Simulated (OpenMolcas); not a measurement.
**Dy³⁺ among point charges: CASSCF levels and susceptibility**

How does a field of 3 point charges split the states of Dy³⁺, and what χT follows?

The numbers are computed with OpenMolcas 26.06 (state-averaged CASSCF, spin-orbit coupling by RASSI with atomic mean-field integrals), except any that are marked as measured or tabulated.

## (1) What is computed

```
Species                           : Dy³⁺ (dysprosium, Z = 66, 63 electrons)
Basis                             : ANO-RCC-VDZP [7s6p4d2f1g], 68 functions
Scalar Hamiltonian                : DKH2, point nucleus
Inactive shells                   : 1s 2s 2p 3s 3p 3d 4s 4p 4d 5s 5p
Active space                      : 9 electrons in 7 orbitals (4f)
Some configurations of this space : 4f⁹
Orbitals                          : optimised for the highest spin of each parity, averaged over all roots
```

The outer shells:

4f9
```
4f [↑↓][↑↓][↑ ][↑ ][↑ ][↑ ][↑ ]
```

The ion sits among 3 point charges of -0.5 e arranged as a planar triangle (D3h), 2.31 Å from the ion.

Each step is its own input file, run in one work folder so that later steps find the files of earlier ones. Labels, J, g values, rates, χT and fits are worked out afterwards by a script from the matrices that RASSI stores.

## (2) GATEWAY and SEWARD: basis and integrals

Contents of a.inp:

```
&GATEWAY
Coord
1

Dy 0.0 0.0 0.0
Basis=ANO-RCC-VDZP
Group=NoSym
NoMove
AngMom=0.0 0.0 0.0
AMFI
XField
3 Angstrom 0
2.310000 0.000000 0.000000 -0.500000
-1.155000 2.000519 0.000000 -0.500000
-1.155000 -2.000519 0.000000 -0.500000
&SEWARD
```

Started as:

```console
OMP_NUM_THREADS=1 MOLCAS_MEM=2252 MOLCAS_PROJECT=a pymolcas a.inp > a.log
```

The program printed:

```text
Basis set label: DY.ANO-RCC...7S6P4D2F1G.

      Electronic valence basis set:
      ------------------
      Associated Effective Charge  66.000000 au
      Associated Actual Charge     66.000000 au
      Nuclear Model: Point charge

      Shell  nPrim  nBasis  Cartesian Spherical Contaminant
         s      25       7        X
         p      22       6        X
         d      15       4                 X
         f      11       2                 X
         g       4       1                 X
                  Relativistic Douglas-Kroll-Hess integrals:
                    - DKH order of Hamiltonian: 2
                    - DKH order of Properties : 0
                  Atomic mean-field integrals
```

## (3) Reference wave functions, sextets, 21 roots

Contents of a.inp:

```
&RASSCF
FileOrb=start.orb
Symmetry=1
Spin=6
nActEl=9 0 0
Inactive=27
Ras2=7
CIRoot=21 21 1
SDav=21
CIMx=300
Iter=120 100
PrWF=0.3
OrbListing=Nothing
MaxOrb=0
>>> COPY $Project.JobIph JOB001
```

start.orb holds the contracted functions of the basis, ordered by shell, or the orbitals of the step before.

The program printed (excerpt; [...] marks lines left out):

```text
[...]
      Number of active orbitals                  7
[...]
      Spin quantum number                      2.5
[...]
      Active orbitals                            7
[...]
      Number of CSFs                            21
      Number of root(s) required                21
[...]
      Convergence after 10 iterations
[...]
      Natural orbitals and occupation numbers for root  1
      sym 1:   1.018016   1.356889   1.625095   1.000000   1.625095   1.356889   1.018016
      Natural orbitals and occupation numbers for root  2
      sym 1:   1.000000   1.373183   1.373183   1.020500   1.606317   1.606317   1.020500
      Natural orbitals and occupation numbers for root  3
      sym 1:   1.022017   1.369418   1.608565   1.608565   1.369418   1.022017   1.000000
::    RASSCF root number  1 Total energy: -12146.10484973
::    RASSCF root number  2 Total energy: -12146.10471732
::    RASSCF root number  3 Total energy: -12146.10471732
[...]
::    RASSCF root number 18 Total energy: -12146.06921396
::    RASSCF root number 19 Total energy: -12145.94607668
::    RASSCF root number 20 Total energy: -12145.94607667
::    RASSCF root number 21 Total energy: -12145.94263810
```

## (4) CASSCF: quartets, 162 roots

Contents of a.inp:

```
&RASSCF
FileOrb=start.orb
Symmetry=1
Spin=4
nActEl=9 0 0
Inactive=27
Ras2=7
CIRoot=162 162 1
SDav=224
CIMx=300
Iter=120 100
PrWF=0.3
OrbListing=Nothing
MaxOrb=0
CIOnly
>>> COPY $Project.JobIph JOB002
```

Started as:

```console
OMP_NUM_THREADS=1 MOLCAS_MEM=2252 MOLCAS_PROJECT=a pymolcas a.inp > a.log
```

The program printed (excerpt; [...] marks lines left out):

```text
[...]
      Number of active orbitals                  7
[...]
      Spin quantum number                      1.5
[...]
      Active orbitals                            7
[...]
      Number of CSFs                           224
      Number of root(s) required               162
[...]
      Natural orbitals and occupation numbers for root  1
      sym 1:   1.129585   1.428790   1.338733   1.239192   1.338733   1.428790   1.096176
      Natural orbitals and occupation numbers for root  2
      sym 1:   1.093926   1.402023   1.366697   1.252809   1.386958   1.427933   1.069654
      Natural orbitals and occupation numbers for root  3
      sym 1:   1.065188   1.252195   1.390444   1.423525   1.362411   1.407046   1.099191
::    RASSCF root number  1 Total energy: -12145.99125866
::    RASSCF root number  2 Total energy: -12145.99120650
::    RASSCF root number  3 Total energy: -12145.99120650
[...]
::    RASSCF root number 27 Total energy: -12145.98881942
::    RASSCF root number 28 Total energy: -12145.98881762
::    RASSCF root number 29 Total energy: -12145.98862366
::    RASSCF root number 30 Total energy: -12145.98862366
```

CIOnly: the orbitals of an earlier block are kept, and only the CI is solved.

## (5) CASSCF: doublets, 162 roots

Contents of a.inp:

```
&RASSCF
FileOrb=start.orb
Symmetry=1
Spin=2
nActEl=9 0 0
Inactive=27
Ras2=7
CIRoot=162 162 1
SDav=490
CIMx=300
Iter=120 100
PrWF=0.3
OrbListing=Nothing
MaxOrb=0
CIOnly
>>> COPY $Project.JobIph JOB003
```

The program printed (excerpt; [...] marks lines left out):

```text
[...]
      Number of active orbitals                  7
[...]
      Spin quantum number                      0.5
[...]
      Active orbitals                            7
[...]
      Number of CSFs                           490
      Number of root(s) required               162
[...]
      Natural orbitals and occupation numbers for root  1
      sym 1:   1.238415   1.492118   1.104468   1.492118   1.104468   1.410918   1.157495
      Natural orbitals and occupation numbers for root  2
      sym 1:   1.010417   1.478867   1.339292   1.542066   1.131507   1.250348   1.247504
      Natural orbitals and occupation numbers for root  3
      sym 1:   1.307374   1.428218   1.048300   1.268112   1.303542   1.574950   1.069505
::    RASSCF root number  1 Total energy: -12145.93413724
::    RASSCF root number  2 Total energy: -12145.93412164
::    RASSCF root number  3 Total energy: -12145.93412164
[...]
::    RASSCF root number 27 Total energy: -12145.92612913
::    RASSCF root number 28 Total energy: -12145.92612913
::    RASSCF root number 29 Total energy: -12145.92600878
::    RASSCF root number 30 Total energy: -12145.92600868
```

CIOnly: the orbitals of an earlier block are kept, and only the CI is solved.

## (6) State interaction with spin-orbit coupling

Contents of a.inp:

```
&RASSI
NrOfJobIphs=3 21 108 40
1 2 3 4 5 6 7 8 9 10 11 12 13 14 15 16 17 18 19 20 21
1 2 3 4 5 6 7 8 9 10 11 12 13 14 15 16 17 18 19 20 21 22 23 24 25 26 27
28 29 30 31 32 33 34 35 36 37 38 39 40 41 42 43 44 45 46 47 48 49 50 51
52 53 54 55 56 57 58 59 60 61 62 63 64 65 66 67 68 69 70 71 72 73 74 75
76 77 78 79 80 81 82 83 84 85 86 87 88 89 90 91 92 93 94 95 96 97 98 99
100 101 102 103 104 105 106 107 108
1 2 3 4 5 6 7 8 9 10 11 12 13 14 15 16 17 18 19 20 21 22 23 24 25 26 27
28 29 30 31 32 33 34 35 36 37 38 39 40
IphNames
JOB001
JOB002
JOB003
EJob
SpinOrbit
DIPRint=1.0
SOCoupling=1000.0
Subsets=2
Property=9
'ANGMOM' 1 'ANGMOM' 2 'ANGMOM' 3 'MLTPL  1' 1 'MLTPL  1' 2 'MLTPL  1' 3
'AMFI' 1 'AMFI' 2 'AMFI' 3
SOProperty=3
'ANGMOM' 1 'ANGMOM' 2 'ANGMOM' 3
```

The program printed:

```text
SPIN-FREE ENERGIES:
  (Shifted by EMIN (a.u.) =     -12146.1048497289)

 SF State       Relative EMIN(au)   Rel lowest level(eV)    D:o, cm**(-1)      L_eff

     1             0.0000000000        0.0000000000              0.0000         5.0
     2             0.0001324062        0.0036029554             29.0598         5.0
     3             0.0001324062        0.0036029554             29.0598         5.0
     4             0.0005390371        0.0146679480            118.3050         5.0
     5             0.0005390371        0.0146679480            118.3050         5.0
     6             0.0011888160        0.0323493313            260.9150         5.0
     7             0.0012647216        0.0344148274            277.5743         5.0
     8             0.0021236584        0.0577876885            466.0891         5.0
     9             0.0021236584        0.0577876885            466.0891         5.0
    10             0.0030014665        0.0816740656            658.7458         5.0
    11             0.0030014665        0.0816740656            658.7458         5.0
    12             0.0347653555        0.9460135176           7630.1136         3.0
    13             0.0348091828        0.9472061176           7639.7326         3.0
    14             0.0353846068        0.9628642025           7766.0235         3.0
    15             0.0353846068        0.9628642025           7766.0235         3.0
    16             0.0355815419        0.9682230802           7809.2458         3.0
    17             0.0355815419        0.9682230802           7809.2458         3.0
    18             0.0356357660        0.9696985932           7821.1466         3.0
    22             0.1135910686        3.0909704406          24930.3579         6.0
    23             0.1136432260        3.0923897171          24941.8051         6.0
    24             0.1136432260        3.0923897171          24941.8051         6.0
    25             0.1137997625        3.0966492926          24976.1609         6.0
    26             0.1137997625        3.0966492926          24976.1609         6.0
    27             0.1140524829        3.1035261657          25031.6267         6.0
    28             0.1140550380        3.1035956917          25032.1874         6.0
    29             0.1143829325        3.1125181553          25104.1519         6.0
    30             0.1143829325        3.1125181553          25104.1519         6.0
    31             0.1147543644        3.1226253320          25185.6718         6.0
    32             0.1147543644        3.1226253320          25185.6718         6.0
    33             0.1150741788        3.1313279265          25255.8630         8.9
    34             0.1150744703        3.1313358574          25255.9269         9.0
    35             0.1151143996        3.1324223887          25264.6904         6.0
    36             0.1151161422        3.1324698077          25265.0729         6.0
    37             0.1154269913        3.1409284423          25333.2964         3.2
    38             0.1154402832        3.1412901338          25336.2136         8.9
    39             0.1154402832        3.1412901338          25336.2136         8.9
    40             0.1154459696        3.1414448685          25337.4616         3.2
    41             0.1154776481        3.1423068853          25344.4142         3.0
    42             0.1155328256        3.1438083404          25356.5243         3.0
    43             0.1155328256        3.1438083404          25356.5243         3.0
Eigenvalues of complex Hamiltonian:
   -----------------------------------
  (Shifted by EMIN (a.u.) =     -12146.1048497289)

 SO State       Relative EMIN(au)   Rel lowest level(eV)    D:o, cm**(-1)     J-value

     1            -0.0291195612        0.0000000000              0.0000         7.5
     2            -0.0291195612        0.0000000000              0.0000         7.5
     3            -0.0290096013        0.0029921614             24.1334         7.4
     4            -0.0290096013        0.0029921614             24.1334         7.4
     5            -0.0287894955        0.0089815456             72.4411         7.1
     6            -0.0287894955        0.0089815456             72.4411         7.1
     7            -0.0284574307        0.0180174894            145.3209         6.7
     8            -0.0284574307        0.0180174894            145.3209         6.7
     9            -0.0280216496        0.0298756965            240.9637         6.1
    10            -0.0280216496        0.0298756965            240.9637         6.1
    11            -0.0274940843        0.0442314793            356.7509         5.3
    12            -0.0274940843        0.0442314793            356.7509         5.3
    13            -0.0269073633        0.0601969723            485.5213         4.2
    14            -0.0269073633        0.0601969723            485.5213         4.2
    15            -0.0263221758        0.0761207363            613.9551         2.3
    16            -0.0263221758        0.0761207363            613.9551         2.3
    17            -0.0127150789        0.4463887045           3600.3677         6.5
    18            -0.0127150789        0.4463887045           3600.3677         6.5
    19            -0.0125969175        0.4496040410           3626.3011         6.3
    20            -0.0125969175        0.4496040410           3626.3011         6.3
    21            -0.0123646165        0.4559252726           3677.2853         6.0
    22            -0.0123646165        0.4559252726           3677.2853         6.0
    23            -0.0120230677        0.4652192895           3752.2466         5.6
    24            -0.0120230677        0.4652192895           3752.2466         5.6
    25            -0.0115794568        0.4772905555           3849.6079         4.9
    26            -0.0115794568        0.4772905555           3849.6079         4.9
    27            -0.0110335496        0.4921454488           3969.4207         3.8
    28            -0.0110335496        0.4921454488           3969.4207         3.8
    29            -0.0103871420        0.5097350956           4111.2908         2.1
    30            -0.0103871420        0.5097350956           4111.2908         2.1
    31            -0.0008947911        0.7680351205           6194.6210         5.5
    32            -0.0008947911        0.7680351205           6194.6210         5.5
    33            -0.0007710838        0.7714013698           6221.7716         5.3
    34            -0.0007710838        0.7714013698           6221.7716         5.3
    35            -0.0005250784        0.7780955162           6275.7636         4.9
    36            -0.0005250784        0.7780955162           6275.7636         4.9
    37            -0.0001518260        0.7882522318           6357.6830         4.4
    38            -0.0001518260        0.7882522318           6357.6830         4.4
    39             0.0003677002        0.8023892587           6471.7058         3.5
    40             0.0003677002        0.8023892587           6471.7058         3.5
    41             0.0010874151        0.8219737002           6629.6650         1.9
Weights of the five most important spin-orbit-free states for each spin-orbit state.

 SO State  Total energy (au)           Spin-free states, spin, and weights
 -------------------------------------------------------------------------------------------------------
    1        -0.029120       1 2.5  0.3765    2 2.5  0.2322    3 2.5  0.2322    4 2.5  0.0510    5 2.5  0.0510
    2        -0.029120       1 2.5  0.3765    2 2.5  0.2322    3 2.5  0.2322    4 2.5  0.0510    5 2.5  0.0510
    3        -0.029010       1 2.5  0.2464    3 2.5  0.2215    2 2.5  0.2215    4 2.5  0.1097    5 2.5  0.1097
    4        -0.029010       1 2.5  0.2464    3 2.5  0.2215    2 2.5  0.2215    4 2.5  0.1097    5 2.5  0.1097
    5        -0.028789       5 2.5  0.1876    4 2.5  0.1876    3 2.5  0.1725    2 2.5  0.1725    1 2.5  0.0850
    6        -0.028789       5 2.5  0.1876    4 2.5  0.1876    3 2.5  0.1725    2 2.5  0.1725    1 2.5  0.0850
    7        -0.028457       5 2.5  0.2147    4 2.5  0.2147    7 2.5  0.1567    6 2.5  0.1399    3 2.5  0.0799
    8        -0.028457       5 2.5  0.2147    4 2.5  0.2147    7 2.5  0.1567    6 2.5  0.1399    3 2.5  0.0799
    9        -0.028022       7 2.5  0.2362    6 2.5  0.2340    5 2.5  0.1368    4 2.5  0.1368    9 2.5  0.0940
   10        -0.028022       7 2.5  0.2362    6 2.5  0.2340    5 2.5  0.1368    4 2.5  0.1368    9 2.5  0.0940
   11        -0.027494       6 2.5  0.2184    7 2.5  0.2178    9 2.5  0.2173    8 2.5  0.2173   11 2.5  0.0388
   12        -0.027494       6 2.5  0.2184    7 2.5  0.2178    9 2.5  0.2173    8 2.5  0.2173   11 2.5  0.0388
```

Time for these steps: 85 s (1 thread of Arm Neoverse V1, shared host).

States without spin-orbit coupling:

| state | degeneracy | E (cm-1) | free-ion L (%) |
| --- | --- | --- | --- |
| 6A2 | 1 | 0 | H (100) |
| 6E | 2 | 29 | H (100) |
| 6E | 2 | 118 | H (100) |
| 6A1 | 1 | 261 | H (100) |
| 6A2 | 1 | 278 | H (100) |
| 6E | 2 | 466 | H (100) |
| 6E | 2 | 659 | H (100) |
| 6A1 | 1 | 7630 | F (100) |
| 6A2 | 1 | 7640 | F (100) |
| 6E | 2 | 7766 | F (100) |
| 6E | 2 | 7809 | F (100) |
| 6A2 | 1 | 7821 | F (100) |
| 4A1 | 1 | 24930 | I (100) |
| 4E | 2 | 24942 | I (100) |
| 4E | 2 | 24976 | I (100) |
| 4A2 | 1 | 25032 | I (100) |
| 4A1 | 1 | 25032 | I (100) |
| 4E | 2 | 25104 | I (100) |
| 4E | 2 | 25186 | I (100) |
| quartet | 2 | 25256 | M (99) |
| quartet | 2 | 25265 | I (100) |
| 4A2 | 1 | 25333 | F (97) |
| 4E | 2 | 25336 | M (96) |
| 4A1 | 1 | 25337 | F (96) |

With spin-orbit coupling:

| E (cm-1) | Degeneracy | Label | 2S+1 | J | abs mJ (%) | g |
| --- | --- | --- | --- | --- | --- | --- |
| 0.0 | 2 | E1/2 | 6 | 7.50 | 1/2 (100) | 1.35 10.62 10.62 |
| 24.1 | 2 | E3/2 | 6 | 7.50 | 3/2 (100) | 0.00 0.00 4.03 |
| 72.4 | 2 | E1/2 | 6 | 7.50 | 5/2 (100) | 0.89 0.89 6.69 |
| 145.3 | 2 | E1/2 | 6 | 7.50 | 7/2 (100) | 0.89 0.89 9.36 |
| 241.0 | 2 | E3/2 | 6 | 7.50 | 9/2 (100) | 0.00 0.00 12.05 |
| 356.8 | 2 | E1/2 | 6 | 7.50 | 11/2 (100) | 0.00 0.00 14.68 |
| 485.5 | 2 | E1/2 | 6 | 7.50 | 13/2 (100) | 0.00 0.00 17.30 |
| 614.0 | 2 | E3/2 | 6 | 7.50 | 15/2 (100) | 0.00 0.00 19.90 |
| 3600 | 2 | E1/2 | 6 | 6.50 | 1/2 (100) | 1.31 8.98 8.98 |
| 3626 | 2 | E3/2 | 6 | 6.50 | 3/2 (100) | 0.00 0.00 3.93 |
| 3677 | 2 | E1/2 | 6 | 6.50 | 5/2 (100) | 0.52 0.52 6.51 |
| 3752 | 2 | E1/2 | 6 | 6.50 | 7/2 (100) | 0.53 0.53 9.07 |
| 3850 | 2 | E3/2 | 6 | 6.50 | 9/2 (100) | 0.00 0.00 11.61 |
| 3969 | 2 | E1/2 | 6 | 6.50 | 11/2 (100) | 0.00 0.00 14.09 |
| 4111 | 2 | E1/2 | 6 | 6.50 | 13/2 (100) | 0.00 0.00 16.57 |
| 6195 | 2 | E1/2 | 6 | 5.50 | 1/2 (100) | 1.25 7.29 7.29 |
| 6222 | 2 | E3/2 | 6 | 5.50 | 3/2 (100) | 0.00 0.00 3.74 |
| 6276 | 2 | E1/2 | 6 | 5.50 | 5/2 (100) | 0.41 0.41 6.17 |
| 6358 | 2 | E1/2 | 6 | 5.50 | 7/2 (100) | 0.41 0.41 8.54 |
| 6472 | 2 | E3/2 | 6 | 5.50 | 9/2 (100) | 0.00 0.00 10.85 |
| 6630 | 2 | E1/2 | 6 | 5.50 | 11/2 (100) | 0.00 0.00 13.10 |
| 8188 | 2 | E1/2 | 6 | 4.50 | 1/2 (100) | 1.15 5.49 5.49 |
| 8220 | 2 | E3/2 | 6 | 4.50 | 3/2 (100) | 0.00 0.00 3.40 |
| 8287 | 2 | E1/2 | 6 | 4.49 | 5/2 (100) | 0.26 0.26 5.51 |

The table of states holds 24 of 104 computed; the rest, higher up, is left out. Labels of spin-orbit levels are those of the rotation subgroup (D3 for D3h). Principal g values are given for doublets only; a zero marks a field direction without first-order Zeeman splitting.

Powder χT (cm³ K/mol): 7.91 at 2 K, 9.10 at 5 K, 10.73 at 10 K, 12.24 at 20 K, 13.32 at 50 K, 13.72 at 100 K, 13.85 at 150 K, 13.92 at 200 K, 13.96 at 250 K, 13.99 at 300 K.

Stevens parameters of the J = 15/2 multiplet, 614 cm⁻¹ wide (cm⁻¹): B20 = 3.711e+00, B40 = -9.715e-04, B60 = -2.431e-06, B66 = 2.975e-05.

Orbitals of the lowest block (energies include the constant potential of the surroundings):

| shell | space | energy (hartree) | mean occupation | ⟨r²⟩ (bohr²) |
| --- | --- | --- | --- | --- |
| 1s | inactive | -1984.6234 | 2.000 | 0.000576 |
| 2s | inactive | -335.9336 | 2.000 | 0.00943 |
| 2p | inactive | -298.7451 | 6.000 | 0.00764 |
| 3s | inactive | -77.4161 | 2.000 | 0.0624 |
| 3p | inactive | -65.6949 | 6.000 | 0.0626 |
| 3d | inactive | -50.2413 | 10.000 | 0.0527 |
| 4s | inactive | -16.9437 | 2.000 | 0.317 |
| 4p | inactive | -12.9683 | 6.000 | 0.357 |
| 4d | inactive | -7.3554 | 10.000 | 0.432 |
| 4f | RAS2 |  | 9.000 | 0.790 |
| 5s | inactive | -2.9527 | 2.000 | 1.91 |
| 5p | inactive | -1.8749 | 6.000 | 2.53 |

## (7) Summary of results

| quantity | value |
| --- | --- |
| method | CASSCF |
| spin-free ground state | 6A2, 1-fold in its orbital part |
| first state of the same spin within the active space | 6E at 29.1 cm⁻¹ |
| lowest level | 2-fold E1/2, g = 1.35, 10.62, 10.62 |
| next level | 24.1 cm⁻¹ |
| χT at 300 K | 13.99 cm³ K/mol |
| effective moment at 300 K | 10.58 μB |

In words: The spin-free ground state (6A2) comes to 100 % from free-ion H terms and keeps the highest spin of the shell. The quartets, doublets rest on orbitals optimised for another spin in at least one step, which raises them against the optimised states. Not all states of the active space went into the spin-orbit step. High states of lower spin are left out of the spin-orbit mixing, and CASSCF puts spin-flip levels too high. Point charges carry no covalency, so the field is a model and not that of real ligands.
